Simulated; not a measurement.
# Bi⁺ in [Hg] 6p2: an all-electron calculation

Wanted: eigenvalues, radial structure and energy terms of the bismuth ion Bi+.

The numbers are computed with a radial shooting solver on a logarithmic mesh, Libxc functionals (Dirac Kohn-Sham, exchange-only PBE, spin-unpolarised, spherical densities, finite nucleus; open shells fill j = l - 1/2 first), except any that are marked as measured or tabulated.

## 1. Starting point

- element: bismuth (Z = 83)
- charge: +1
- electrons: 82
- configuration: [Hg] 6p2
- nuclear rms radius: 5.5211 fm

## 2. The calculation

The run's settings:

```text
Z 83
configuration [Hg] 6p2
relativity Dirac
functional pbe,
spin unpolarised
j_filling energy
nucleus finite rms 5.5211 fm
c 137.035999084
```

**Question.** What will this run give?

The runs gave:

| quantity | value |
| --- | --- |
| total energy | -21569.6439 hartree |
| exchange-correlation share of it | 1.82 % |
| −T/E | 1.1683 |
| highest occupied level | 6p1/2, -11.695 eV |
| most extended occupied level | 6p1/2, <r> = 2.65 bohr |
| radius at density 0.001 e/bohr³ | 4.27 bohr |
| maxima of the radial density | 4 |
| ionisation energy, NIST | 16.703 (exp.) eV |

The radial density shows 4 maxima for 6 occupied principal shells; where shells overlap, one shows as a shoulder or not at all. −T/E is 1.168: with relativity the kinetic term as defined here no longer equals −E. Minus the highest eigenvalue, 11.695 eV, is 70 % of the tabulated ionisation energy (16.703 eV); the potential of a semilocal functional falls off too fast, so its top eigenvalue is too shallow. Spin polarisation and multiplet splitting are left out.

**Sources of the measured values.**

From NIST: ionisation energy of Bi⁺ 16.703 ± 0.004 eV.

The run behind this took 0.09 s of wall time on one thread (processor not recorded).
